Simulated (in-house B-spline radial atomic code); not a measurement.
**Ne⁺: ionisation energy by several methods**

Wanted: one ionisation energy, Ne⁺ to configuration [He] 2s2 2p4, up the ladder of functionals.

Method: non-relativistic, several functionals, spin-polarised; spherical all-electron atom at the radial basis limit. Code: in-house B-spline radial atomic code version 1.

**1. The atom as given**

- element: neon (Z = 10)
- charge: +1
- electrons: 9
- configuration: [He] 2s2 2p5
- nucleus: point

Outer shells as boxes (Hund's rule):

[He] 2s2 2p5
```
[He] core
2s [↑↓]
2p [↑↓][↑↓][↑ ]
```

Where spins are not typed, each open shell is filled with up spins first.

**2. PBEsol, a GGA**

Settings, as recorded:

```ini
Z = 10
electrons = 9.0
configuration = [He] 2s2 2p5
hamiltonian = nr
method = pbesol
spin_polarised = True
```

**3. r2SCAN, a meta-GGA**

Settings, as recorded:

```ini
Z = 10
electrons = 9.0
configuration = [He] 2s2 2p5
hamiltonian = nr
method = r2scan
spin_polarised = True
```

**4. LDA (VWN5)**

Settings, as recorded:

```ini
Z = 10
electrons = 9.0
configuration = [He] 2s2 2p5
hamiltonian = nr
method = lda,vwn
spin_polarised = True
```

**5. revTPSS, a meta-GGA**

Settings, as recorded:

```ini
Z = 10
electrons = 9.0
configuration = [He] 2s2 2p5
hamiltonian = nr
method = revtpss,revtpss
spin_polarised = True
```

**6. Hartree-Fock**

Settings, as recorded:

```ini
Z = 10
electrons = 9.0
configuration = [He] 2s2 2p5
hamiltonian = nr
method = hf
spin_polarised = True
```

**7. SCAN, a meta-GGA**

Settings, as recorded:

```ini
Z = 10
electrons = 9.0
configuration = [He] 2s2 2p5
hamiltonian = nr
method = scan,scan
spin_polarised = True
```

**8. M06-L, a meta-GGA**

Settings, as recorded:

```ini
Z = 10
electrons = 9.0
configuration = [He] 2s2 2p5
hamiltonian = nr
method = m06l
spin_polarised = True
```

**9. exchange-only LDA**

Settings, as recorded:

```ini
Z = 10
electrons = 9.0
configuration = [He] 2s2 2p5
hamiltonian = nr
method = lda,
spin_polarised = True
```

**10. OLYP, a GGA**

Settings, as recorded:

```ini
Z = 10
electrons = 9.0
configuration = [He] 2s2 2p5
hamiltonian = nr
method = optx,lyp
spin_polarised = True
```

Q: The tabulated ionisation energy is 40.963 ± 4e-05 eV (measured; NIST Atomic Spectra Database). What does each method give, and which comes nearest?

The runs gave:

| method | rung | total energy (hartree) | ΔSCF (eV) | −ε highest (eV) | ΔSCF less tabulated (eV) |
| --- | --- | --- | --- | --- | --- |
| LDA (VWN5) | LDA | -127.4181 | 41.587 | 31.394 (2p down) | +0.624 |
| exchange-only LDA | LDA | -126.7371 | 39.539 | 29.535 (2p down) | -1.424 |
| PBEsol | GGA | -127.7207 | 41.257 | 31.094 (2p down) | +0.294 |
| OLYP | GGA | -128.1494 | 41.204 | 31.117 (2p down) | +0.241 |
| r2SCAN | meta-GGA | -128.1079 | 41.415 | 31.536 (2p down) | +0.452 |
| revTPSS | meta-GGA | -128.1145 | 41.258 | 31.177 (2p down) | +0.295 |
| SCAN | meta-GGA | -128.1251 | 41.416 | 31.539 (2p down) | +0.453 |
| M06-L | meta-GGA | -128.1452 | 41.208 | 31.285 (2p down) | +0.245 |
| Hartree-Fock | Hartree-Fock | -127.8191 | 39.274 | 41.945 (2p down) | -1.689 |

Against the tabulated ionisation energy, 40.963 ± 4e-05 eV (measured; NIST Atomic Spectra Database), the best here is OLYP (+0.241 eV) and the worst Hartree-Fock (-1.689 eV, or 4.1 %). Mean absolute error by rung (exchange-only levels left out): LDA 0.62 eV, GGA 0.27 eV, meta-GGA 0.36 eV, Hartree-Fock 1.69 eV. Open shells are averaged (over orientations, and over spins where the run is restricted), while tables refer to the lowest levels. For the semilocal functionals minus the highest level recovers only 75 to 76 % of their own ΔSCF value, a mark of self-interaction.

Members of this set that are not shown: 12 used exact exchange with fractional occupations of an open shell, which is unsound here.

**Sources of the measured values.**

NIST Atomic Spectra Database reports: ionisation energy of Ne⁺ 40.963 eV.

Time and hardware: 9 timed runs behind this took 0.07 to 0.24 s of wall time each (median 0.15 s), on one thread (processor not recorded).
